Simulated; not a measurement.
# GaAs− (doublet): PBE, r2SCAN, PBE0, B3LYP, wB97M-V, B2PLYP, RPA-PBE over vertical spin and charge gaps, aug-cc-pVTZ, part 2 of 3

Gaussian basis; aug-cc-pVTZ, all electrons in the functionals, frozen cores in the correlation of double hybrids and RPA. Earlier steps stand in the parts before.

## 15. B3LYP, charge -1, quartet

The input, in.yaml:

```yaml
crystal:
  periodic: [false, false, false]
  atoms:
    - {symbol: Ga, position_ang: [0.000000, 0.000000, 0.000000]}
    - {symbol: As, position_ang: [0.000000, 0.000000, 2.222300]}
basis:
  gaussian: {orbitals: aug-cc-pVTZ}
total_charge: -1
magnetization: {spin_polarized: true, initial_magnetization: 3}
hamiltonian: {xc: {name: B3LYP}}
```

The run is started by

```bash
$ dft run in.yaml --threads 2 --pin off --events-out ev --progress --plain --max-ram 16896MiB --backend cuda --devices 0, --max-vram 18GiB
```

What it wrote, cut to the lines that bear on the results:

```text
Functional definition: B3LYP
  name "B3LYP"
  cite "Stephens, Devlin, Chabalowski & Frisch, J. Phys. Chem. 98, 11623 (1994) doi:10.1021/j100096a001"
  cite "Becke, Phys. Rev. A 38, 3098 (1988) doi:10.1103/PhysRevA.38.3098"
  cite "Lee, Yang & Parr, Phys. Rev. B 37, 785 (1988) doi:10.1103/PhysRevB.37.785"
  cite "Vosko, Wilk & Nusair, Can. J. Phys. 58, 1200 (1980) doi:10.1139/p80-159"
[...]
762 factors; integrals over basis functions are off by at most 1.1e-3 eV
[...]
mean field -113222.80326345 eV, -4160.8612747592 hartree, gradient 1.1e-5 eV, S^2 3.756046; 12 other end points of the search recorded, 0 dependent functions left out
reference -113222.80343422 eV, -4160.8612810349 hartree; 34, 31 occupied and 84, 87 virtual orbitals, 762 factors
Total energy: -113222.80343422 eV, -4160.8612810349 hartree
```

Run time: 6 s. Hardware: 1 × H100 (card shared with other runs) with 2 threads of AMD EPYC 7R13, shared host; peak host memory 0.81 GiB.

From the report: ⟨S²⟩ of the determinant 3.756 (pure quartet: 3.75).

From charge -1, doublet: +45.0 kcal/mol.

## 16. B3LYP, charge 0, singlet

in.yaml, as its differences from that of step 15:

```diff
@@ -7,4 +7,3 @@
   gaussian: {orbitals: aug-cc-pVTZ}
-total_charge: -1
-magnetization: {spin_polarized: true, initial_magnetization: 3}
+magnetization: {spin_polarized: true, initial_magnetization: 0}
 hamiltonian: {xc: {name: B3LYP}}
```

The run is started by

```bash
$ dft run in.yaml --threads 1 --pin off --events-out ev --progress --plain --max-ram 2816MiB --backend cpu
```

What it wrote, cut to the lines that bear on the results:

```text
Functional definition: B3LYP
  name "B3LYP"
  cite "Stephens, Devlin, Chabalowski & Frisch, J. Phys. Chem. 98, 11623 (1994) doi:10.1021/j100096a001"
  cite "Becke, Phys. Rev. A 38, 3098 (1988) doi:10.1103/PhysRevA.38.3098"
  cite "Lee, Yang & Parr, Phys. Rev. B 37, 785 (1988) doi:10.1103/PhysRevB.37.785"
  cite "Vosko, Wilk & Nusair, Can. J. Phys. 58, 1200 (1980) doi:10.1139/p80-159"
[...]
950 factors; their error is unknown
[...]
mean field -113222.49972157 eV, -4160.8501198011 hartree, gradient 8.9e-6 eV, S^2 1.010055; 15 other end points of the search recorded, 0 dependent functions left out
reference -113222.49991537 eV, -4160.8501269231 hartree; 32, 32 occupied and 86, 86 virtual orbitals, 950 factors
Total energy: -113222.49991537 eV, -4160.8501269231 hartree
```

Wall time 70 s (1 thread of AMD EPYC 7R13, shared host); peak memory 0.52 GiB.

From the report: ⟨S²⟩ of the determinant 1.010 (pure singlet: 0.00). The determinant of B3LYP (⟨S²⟩ 1.01) is far from a pure spin state, so its energy mixes those of several spin states; that is harmless only where they are near-degenerate.

From charge -1, doublet: +52.0 kcal/mol.

## 17. B3LYP, charge 0, triplet

in.yaml, as its differences from that of step 16:

```diff
@@ -7,3 +7,3 @@
   gaussian: {orbitals: aug-cc-pVTZ}
-magnetization: {spin_polarized: true, initial_magnetization: 0}
+magnetization: {spin_polarized: true, initial_magnetization: 2}
 hamiltonian: {xc: {name: B3LYP}}
```

The run is started by

```bash
$ dft run in.yaml --threads 2 --pin off --events-out ev --progress --plain --max-ram 16896MiB --backend cuda --devices 0, --max-vram 18GiB
```

What it wrote, cut to the lines that bear on the results:

```text
Functional definition: B3LYP
  name "B3LYP"
  cite "Stephens, Devlin, Chabalowski & Frisch, J. Phys. Chem. 98, 11623 (1994) doi:10.1021/j100096a001"
  cite "Becke, Phys. Rev. A 38, 3098 (1988) doi:10.1103/PhysRevA.38.3098"
  cite "Lee, Yang & Parr, Phys. Rev. B 37, 785 (1988) doi:10.1103/PhysRevB.37.785"
  cite "Vosko, Wilk & Nusair, Can. J. Phys. 58, 1200 (1980) doi:10.1139/p80-159"
[...]
762 factors; integrals over basis functions are off by at most 1.1e-3 eV
[...]
mean field -113222.65145295 eV, -4160.8556958262 hartree, gradient 1.1e-5 eV, S^2 2.006273; 6 other end points of the search recorded, 0 dependent functions left out
reference -113222.65164819 eV, -4160.8557030013 hartree; 33, 31 occupied and 85, 87 virtual orbitals, 762 factors
Total energy: -113222.65164819 eV, -4160.8557030013 hartree
```

It took 3.4 s on 1 × H100 (card shared with other runs) with 2 threads of AMD EPYC 7R13, shared host; peak host memory 0.81 GiB.

From the report: ⟨S²⟩ of the determinant 2.006 (pure triplet: 2.00).

From charge -1, doublet: +48.5 kcal/mol.

## 18. wB97M-V, charge -1, doublet

The input, in.yaml:

```yaml
crystal:
  periodic: [false, false, false]
  atoms:
    - {symbol: Ga, position_ang: [0.000000, 0.000000, 0.000000]}
    - {symbol: As, position_ang: [0.000000, 0.000000, 2.222300]}
basis:
  gaussian: {orbitals: aug-cc-pVTZ}
total_charge: -1
magnetization: {spin_polarized: true, initial_magnetization: 1}
hamiltonian: {xc: {name: wB97M-V}}
output: {forces: true, orbitals: {seedname: orbitals}}
```

Same command.

What it wrote:

```text
Functional definition: wB97M-V
  name "wB97M-V"
  cite "Mardirossian & Head-Gordon, J. Chem. Phys. 144, 214110 (2016) doi:10.1063/1.4952647"
  cite "Becke, J. Chem. Phys. 107, 8554 (1997) doi:10.1063/1.475007"
  cite "Vydrov & Van Voorhis, J. Chem. Phys. 133, 244103 (2010) doi:10.1063/1.3521275"
  # Of w^i u^j: cxij and so on, Table III.
  parameter omega = 0.3/bohr
  parameter cx = 0.15
  parameter cx01 = 1.007
  parameter cx10 = 0.259
  parameter css00 = 0.443
  parameter css04 = -1.437
  parameter css10 = -4.535
  parameter css20 = -3.390
  parameter css43 = 4.278
  parameter cos00 = 1.000
  parameter cos10 = 1.358
  parameter cos20 = 2.924
  parameter cos21 = -8.812
  parameter cos60 = -1.390
  parameter cos61 = 9.142
  parameter b = 6.0
  parameter c = 0.01
  gx(w, u) = 1 - cx + cx01*u + cx10*w
  gss(w, u) = css00 + css04*u^4 + css10*w + css20*w^2 + css43*w^4*u^3
  gos(w, u) = cos00 + cos10*w + (cos20 + cos21*u)*w^2 + (cos60 + cos61*u)*w^6
  exchange = spin_sum(e_x_unif_sr(omega)*gx(b97_w, b97_u_x)) + cx*exact_x_sr(omega) + exact_x_lr(omega)
  correlation = spin_sum(e_c_pw_mod_same_spin*gss(b97_w, b97_u_same))
      + integral(e_c_pw_mod_opposite_spin*gos(b97_w_opposite, b97_u_opposite)) + vv10(b, c)
762 factors; integrals over basis functions are off by at most 1.1e-3 eV
222 factors; integrals over basis functions are off by at most 2.4e-4 eV
mean field evaluation 1: about -113215.0414 eV, gradient 1.5e1 eV
mean field evaluation 2: about -113215.3782 eV, gradient 1.2e1 eV
mean field evaluation 4: about -113215.8490 eV, gradient 6.6e-1 eV
mean field evaluation 8: about -113215.8578 eV, gradient 8.2e-2 eV
mean field evaluation 16: about -113215.8580 eV, gradient 3.2e-3 eV
mean field evaluation 32: about -113215.8509 eV, gradient 1.8e-1 eV
mean field -113215.85803626 eV, -4160.6060423676 hartree, gradient 7.9e-6 eV, S^2 0.760452; 3 other end points of the search recorded, 0 dependent functions left out
the calculation of the forces begins
reference -113215.85807435 eV, -4160.6060437674 hartree; 33, 32 occupied and 85, 86 virtual orbitals, 762 factors
Total energy: -113215.85807435 eV, -4160.6060437674 hartree
Atom 0 at     0.000000     0.000000     0.000000 Å, force    -0.000000     0.000000    -0.101439 eV/Å
Atom 1 at     0.000000     0.000000     2.222300 Å, force     0.000000    -0.000000     0.101439 eV/Å
Dipole moment:     0.000000     0.000000    -0.451394 e Å
```

Wall time 7 s (1 × H100 (card shared with other runs) with 2 threads of AMD EPYC 7R13, shared host); peak host memory 0.9 GiB.

From the report: ⟨S²⟩ of the determinant 0.760 (pure doublet: 0.75).

## 19. wB97M-V, charge -1, quartet

in.yaml, as its differences from that of step 18:

```diff
@@ -8,4 +8,4 @@
 total_charge: -1
-magnetization: {spin_polarized: true, initial_magnetization: 1}
+magnetization: {spin_polarized: true, initial_magnetization: 3}
 hamiltonian: {xc: {name: wB97M-V}}
-output: {forces: true, orbitals: {seedname: orbitals}}
+output: {orbitals: {seedname: orbitals}}
```

Launched as before.

What it wrote, cut to the lines that bear on the results:

```text
Functional definition: wB97M-V
  name "wB97M-V"
  cite "Mardirossian & Head-Gordon, J. Chem. Phys. 144, 214110 (2016) doi:10.1063/1.4952647"
  cite "Becke, J. Chem. Phys. 107, 8554 (1997) doi:10.1063/1.475007"
  cite "Vydrov & Van Voorhis, J. Chem. Phys. 133, 244103 (2010) doi:10.1063/1.3521275"
  # Of w^i u^j: cxij and so on, Table III.
[...]
  gx(w, u) = 1 - cx + cx01*u + cx10*w
[...]
762 factors; integrals over basis functions are off by at most 1.1e-3 eV
222 factors; integrals over basis functions are off by at most 2.4e-4 eV
[...]
mean field -113213.99931119 eV, -4160.5377354812 hartree, gradient 2.1e-5 eV, S^2 3.759575; 7 other end points of the search recorded, 0 dependent functions left out
reference -113213.99934179 eV, -4160.5377366059 hartree; 34, 31 occupied and 84, 87 virtual orbitals, 762 factors
Total energy: -113213.99934179 eV, -4160.5377366059 hartree
```

Run time: 10 s. Hardware: 1 × H100 (card shared with other runs) with 2 threads of AMD EPYC 7R13, shared host; peak host memory 0.9 GiB.

From the report: ⟨S²⟩ of the determinant 3.760 (pure quartet: 3.75).

From charge -1, doublet: +42.9 kcal/mol.

## 20. wB97M-V, charge 0, singlet

The input, in.yaml:

```yaml
crystal:
  periodic: [false, false, false]
  atoms:
    - {symbol: Ga, position_ang: [0.000000, 0.000000, 0.000000]}
    - {symbol: As, position_ang: [0.000000, 0.000000, 2.222300]}
basis:
  gaussian: {orbitals: aug-cc-pVTZ}
magnetization: {spin_polarized: true, initial_magnetization: 0}
hamiltonian: {xc: {name: wB97M-V}}
output: {forces: true, orbitals: {seedname: orbitals}}
```

The run is started by

```bash
$ dft run in.yaml --threads 1 --pin off --events-out ev --progress --plain --max-ram 2816MiB --backend cpu
```

What it wrote:

```text
Functional definition: wB97M-V
  name "wB97M-V"
  cite "Mardirossian & Head-Gordon, J. Chem. Phys. 144, 214110 (2016) doi:10.1063/1.4952647"
  cite "Becke, J. Chem. Phys. 107, 8554 (1997) doi:10.1063/1.475007"
  cite "Vydrov & Van Voorhis, J. Chem. Phys. 133, 244103 (2010) doi:10.1063/1.3521275"
  # Of w^i u^j: cxij and so on, Table III.
  parameter omega = 0.3/bohr
  parameter cx = 0.15
  parameter cx01 = 1.007
  parameter cx10 = 0.259
  parameter css00 = 0.443
  parameter css04 = -1.437
  parameter css10 = -4.535
  parameter css20 = -3.390
  parameter css43 = 4.278
  parameter cos00 = 1.000
  parameter cos10 = 1.358
  parameter cos20 = 2.924
  parameter cos21 = -8.812
  parameter cos60 = -1.390
  parameter cos61 = 9.142
  parameter b = 6.0
  parameter c = 0.01
  gx(w, u) = 1 - cx + cx01*u + cx10*w
  gss(w, u) = css00 + css04*u^4 + css10*w + css20*w^2 + css43*w^4*u^3
  gos(w, u) = cos00 + cos10*w + (cos20 + cos21*u)*w^2 + (cos60 + cos61*u)*w^6
  exchange = spin_sum(e_x_unif_sr(omega)*gx(b97_w, b97_u_x)) + cx*exact_x_sr(omega) + exact_x_lr(omega)
  correlation = spin_sum(e_c_pw_mod_same_spin*gss(b97_w, b97_u_same))
      + integral(e_c_pw_mod_opposite_spin*gos(b97_w_opposite, b97_u_opposite)) + vv10(b, c)
929 factors; their error is unknown
222 factors; integrals over basis functions are off by at most 2.4e-4 eV
mean field evaluation 1: about -113210.4569 eV, gradient 1.7e1 eV
mean field evaluation 2: about -113208.4937 eV, gradient 2.5e1 eV
mean field evaluation 4: about -113212.7074 eV, gradient 5.8e-1 eV
mean field evaluation 8: about -113213.0301 eV, gradient 1.5e-1 eV
mean field evaluation 16: about -113213.0302 eV, gradient 1.7e-5 eV
mean field evaluation 32: about -113213.7639 eV, gradient 4.8e-5 eV
mean field evaluation 64: about -113213.0302 eV, gradient 2.2e-3 eV
mean field evaluation 96: about -113213.0237 eV, gradient 3.0e0 eV
mean field -113213.76390016 eV, -4160.5290842855 hartree, gradient 1.1e-6 eV, S^2 1.013406; 8 other end points of the search recorded, 0 dependent functions left out
the calculation of the forces begins
reference -113213.76394755 eV, -4160.5290860270 hartree; 32, 32 occupied and 86, 86 virtual orbitals, 929 factors
Total energy: -113213.76394755 eV, -4160.5290860270 hartree
Atom 0 at     0.000000     0.000000     0.000000 Å, force    -0.000000     0.000000    -1.187441 eV/Å
Atom 1 at     0.000000     0.000000     2.222300 Å, force    -0.000000    -0.000000     1.187441 eV/Å
Dipole moment:     0.000000     0.000000    -0.424082 e Å
```

Wall time 2.2 min (1 thread of AMD EPYC 7R13, shared host); peak memory 0.71 GiB.

From the report: ⟨S²⟩ of the determinant 1.013 (pure singlet: 0.00). The determinant of wB97M-V (⟨S²⟩ 1.01) is far from a pure spin state, so its energy mixes those of several spin states; that is harmless only where they are near-degenerate.

From charge -1, doublet: +48.3 kcal/mol.

## 21. wB97M-V, charge 0, triplet

in.yaml, as its differences from that of step 20:

```diff
@@ -7,3 +7,3 @@
   gaussian: {orbitals: aug-cc-pVTZ}
-magnetization: {spin_polarized: true, initial_magnetization: 0}
+magnetization: {spin_polarized: true, initial_magnetization: 2}
 hamiltonian: {xc: {name: wB97M-V}}
```

The run is started by

```bash
$ dft run in.yaml --threads 2 --pin off --events-out ev --progress --plain --max-ram 16896MiB --backend cuda --devices 0, --max-vram 18GiB
```

What it wrote:

```text
Functional definition: wB97M-V
  name "wB97M-V"
  cite "Mardirossian & Head-Gordon, J. Chem. Phys. 144, 214110 (2016) doi:10.1063/1.4952647"
  cite "Becke, J. Chem. Phys. 107, 8554 (1997) doi:10.1063/1.475007"
  cite "Vydrov & Van Voorhis, J. Chem. Phys. 133, 244103 (2010) doi:10.1063/1.3521275"
  # Of w^i u^j: cxij and so on, Table III.
  parameter omega = 0.3/bohr
  parameter cx = 0.15
  parameter cx01 = 1.007
  parameter cx10 = 0.259
  parameter css00 = 0.443
  parameter css04 = -1.437
  parameter css10 = -4.535
  parameter css20 = -3.390
  parameter css43 = 4.278
  parameter cos00 = 1.000
  parameter cos10 = 1.358
  parameter cos20 = 2.924
  parameter cos21 = -8.812
  parameter cos60 = -1.390
  parameter cos61 = 9.142
  parameter b = 6.0
  parameter c = 0.01
  gx(w, u) = 1 - cx + cx01*u + cx10*w
  gss(w, u) = css00 + css04*u^4 + css10*w + css20*w^2 + css43*w^4*u^3
  gos(w, u) = cos00 + cos10*w + (cos20 + cos21*u)*w^2 + (cos60 + cos61*u)*w^6
  exchange = spin_sum(e_x_unif_sr(omega)*gx(b97_w, b97_u_x)) + cx*exact_x_sr(omega) + exact_x_lr(omega)
  correlation = spin_sum(e_c_pw_mod_same_spin*gss(b97_w, b97_u_same))
      + integral(e_c_pw_mod_opposite_spin*gos(b97_w_opposite, b97_u_opposite)) + vv10(b, c)
929 factors; their error is unknown
222 factors; integrals over basis functions are off by at most 2.4e-4 eV
mean field evaluation 1: about -113212.6958 eV, gradient 1.2e1 eV
mean field evaluation 2: about -113213.0324 eV, gradient 1.1e1 eV
mean field evaluation 4: about -113213.6006 eV, gradient 4.1e-1 eV
mean field evaluation 8: about -113213.9236 eV, gradient 1.6e-1 eV
mean field evaluation 16: about -113213.9237 eV, gradient 3.7e-4 eV
mean field -113213.92372001 eV, -4160.5349575568 hartree, gradient 1.1e-5 eV, S^2 2.011519; 1 other end points of the search recorded, 0 dependent functions left out
the calculation of the forces begins
reference -113213.92376757 eV, -4160.5349593045 hartree; 33, 31 occupied and 85, 87 virtual orbitals, 929 factors
Total energy: -113213.92376757 eV, -4160.5349593045 hartree
Atom 0 at     0.000000     0.000000     0.000000 Å, force    -0.000000     0.000000    -1.361393 eV/Å
Atom 1 at     0.000000     0.000000     2.222300 Å, force     0.000000    -0.000000     1.361393 eV/Å
Dipole moment:     0.000000     0.000000    -0.405410 e Å
```

Run time: 3.8 s. Hardware: 1 × H100 (card shared with other runs) with 2 threads of AMD EPYC 7R13, shared host; peak host memory 0.94 GiB.

From the report: ⟨S²⟩ of the determinant 2.012 (pure triplet: 2.00).

From charge -1, doublet: +44.6 kcal/mol.

## 22. B2PLYP, charge -1, doublet

The input, in.yaml:

```yaml
crystal:
  periodic: [false, false, false]
  atoms:
    - {symbol: Ga, position_ang: [0.000000, 0.000000, 0.000000]}
    - {symbol: As, position_ang: [0.000000, 0.000000, 2.222300]}
basis:
  gaussian: {orbitals: aug-cc-pVTZ}
total_charge: -1
magnetization: {spin_polarized: true, initial_magnetization: 1}
hamiltonian: {xc: {name: B2PLYP}}
correlation: {electrons: outside_noble_gas}
```

The command is unchanged.

What it wrote, cut to the lines that bear on the results:

```text
Functional definition: B2PLYP
  name "B2PLYP"
  cite "Grimme, J. Chem. Phys. 124, 034108 (2006) doi:10.1063/1.2148954"
  cite "Becke, Phys. Rev. A 38, 3098 (1988) doi:10.1103/PhysRevA.38.3098"
  cite "Lee, Yang & Parr, Phys. Rev. B 37, 785 (1988) doi:10.1103/PhysRevB.37.785"
[...]
762 factors; integrals over basis functions are off by at most 1.1e-3 eV
[...]
mean field -113197.91206641 eV, -4159.9465401401 hartree, gradient 3.5e-6 eV, S^2 0.791468; 4 other end points of the search recorded, 0 dependent functions left out
28 core orbitals not correlated: weight in the atoms' cores, before any rotation towards them, 0.995 or more for the frozen orbitals, at most 0.005 for the correlated occupied ones
reference -113197.91217403 eV, -4159.9465440950 hartree; 5, 4 occupied and 85, 86 virtual orbitals, 762 factors
second order -6.28894918 eV of doubles, -0.00000000 eV of singles
Total energy: -113199.61019031 eV, -4160.0089450423 hartree
```

It took 3.3 s on 1 × H100 (card shared with other runs) with 2 threads of AMD EPYC 7R13, shared host; peak host memory 0.82 GiB.

From the report: ⟨S²⟩ of the determinant 0.791 (pure doublet: 0.75).

## 23. B2PLYP, charge -1, quartet

in.yaml, as its differences from that of step 22:

```diff
@@ -8,3 +8,3 @@
 total_charge: -1
-magnetization: {spin_polarized: true, initial_magnetization: 1}
+magnetization: {spin_polarized: true, initial_magnetization: 3}
 hamiltonian: {xc: {name: B2PLYP}}
```

Same command.

What it wrote, cut to the lines that bear on the results:

```text
Functional definition: B2PLYP
  name "B2PLYP"
  cite "Grimme, J. Chem. Phys. 124, 034108 (2006) doi:10.1063/1.2148954"
  cite "Becke, Phys. Rev. A 38, 3098 (1988) doi:10.1103/PhysRevA.38.3098"
  cite "Lee, Yang & Parr, Phys. Rev. B 37, 785 (1988) doi:10.1103/PhysRevB.37.785"
[...]
762 factors; integrals over basis functions are off by at most 1.1e-3 eV
[...]
mean field -113196.25795786 eV, -4159.8857527721 hartree, gradient 8.6e-6 eV, S^2 3.763089; 11 other end points of the search recorded, 0 dependent functions left out
28 core orbitals not correlated: weight in the atoms' cores, before any rotation towards them, 0.993 or more for the frozen orbitals, at most 0.006 for the correlated occupied ones
reference -113196.25806582 eV, -4159.8857567395 hartree; 6, 3 occupied and 84, 87 virtual orbitals, 762 factors
second order -5.54568133 eV of doubles, -0.00000000 eV of singles
Total energy: -113197.75539978 eV, -4159.9407827477 hartree
```

It took 4.7 s on 1 × H100 (card shared with other runs) with 2 threads of AMD EPYC 7R13, shared host; peak host memory 0.82 GiB.

From the report: ⟨S²⟩ of the determinant 3.763 (pure quartet: 3.75).

From charge -1, doublet: +42.8 kcal/mol.

## 24. B2PLYP, charge 0, singlet

in.yaml, as its differences from that of step 23:

```diff
@@ -7,4 +7,3 @@
   gaussian: {orbitals: aug-cc-pVTZ}
-total_charge: -1
-magnetization: {spin_polarized: true, initial_magnetization: 3}
+magnetization: {spin_polarized: true, initial_magnetization: 0}
 hamiltonian: {xc: {name: B2PLYP}}
```

The run is started by

```bash
$ dft run in.yaml --threads 1 --pin off --events-out ev --progress --plain --max-ram 2816MiB --backend cpu
```

What it wrote, cut to the lines that bear on the results:

```text
Functional definition: B2PLYP
  name "B2PLYP"
  cite "Grimme, J. Chem. Phys. 124, 034108 (2006) doi:10.1063/1.2148954"
  cite "Becke, Phys. Rev. A 38, 3098 (1988) doi:10.1103/PhysRevA.38.3098"
  cite "Lee, Yang & Parr, Phys. Rev. B 37, 785 (1988) doi:10.1103/PhysRevB.37.785"
[...]
762 factors; integrals over basis functions are off by at most 1.1e-3 eV
[...]
mean field -113196.10913650 eV, -4159.8802836878 hartree, gradient 3.1e-6 eV, S^2 1.023311; 12 other end points of the search recorded, 0 dependent functions left out
28 core orbitals not correlated: weight in the atoms' cores, before any rotation towards them, 0.995 or more for the frozen orbitals, at most 0.004 for the correlated occupied ones
reference -113196.10925609 eV, -4159.8802880827 hartree; 4, 4 occupied and 86, 86 virtual orbitals, 762 factors
second order -5.18807844 eV of doubles, -0.00000000 eV of singles
Total energy: -113197.51003727 eV, -4159.9317658415 hartree
```

Wall time 62 s (1 thread of AMD EPYC 7R13, shared host); peak memory 0.5 GiB.

From the report: ⟨S²⟩ of the determinant 1.023 (pure singlet: 0.00). The determinant of B2PLYP (⟨S²⟩ 1.02) is far from a pure spin state, so its energy mixes those of several spin states; that is harmless only where they are near-degenerate.

From charge -1, doublet: +48.4 kcal/mol.

## 25. B2PLYP, charge 0, triplet

in.yaml, as its differences from that of step 24:

```diff
@@ -7,3 +7,3 @@
   gaussian: {orbitals: aug-cc-pVTZ}
-magnetization: {spin_polarized: true, initial_magnetization: 0}
+magnetization: {spin_polarized: true, initial_magnetization: 2}
 hamiltonian: {xc: {name: B2PLYP}}
```

The run is started by

```bash
$ dft run in.yaml --threads 2 --pin off --events-out ev --progress --plain --max-ram 16896MiB --backend cuda --devices 0, --max-vram 18GiB
```

What it wrote, cut to the lines that bear on the results:

```text
Functional definition: B2PLYP
  name "B2PLYP"
  cite "Grimme, J. Chem. Phys. 124, 034108 (2006) doi:10.1063/1.2148954"
  cite "Becke, Phys. Rev. A 38, 3098 (1988) doi:10.1103/PhysRevA.38.3098"
  cite "Lee, Yang & Parr, Phys. Rev. B 37, 785 (1988) doi:10.1103/PhysRevB.37.785"
[...]
762 factors; integrals over basis functions are off by at most 1.1e-3 eV
[...]
mean field -113196.26689117 eV, -4159.8860810649 hartree, gradient 4.3e-6 eV, S^2 2.015698; 2 other end points of the search recorded, 0 dependent functions left out
28 core orbitals not correlated: weight in the atoms' cores, before any rotation towards them, 0.994 or more for the frozen orbitals, at most 0.005 for the correlated occupied ones
reference -113196.26701146 eV, -4159.8860854858 hartree; 5, 3 occupied and 85, 87 virtual orbitals, 762 factors
second order -5.27358660 eV of doubles, -0.00000000 eV of singles
Total energy: -113197.69087985 eV, -4159.9384116837 hartree
```

Run time: 2.1 s. Hardware: 1 × H100 (card shared with other runs) with 2 threads of AMD EPYC 7R13, shared host; peak host memory 0.82 GiB.

From the report: ⟨S²⟩ of the determinant 2.016 (pure triplet: 2.00).

From charge -1, doublet: +44.3 kcal/mol.

(Part 2 of 3 ends here.)
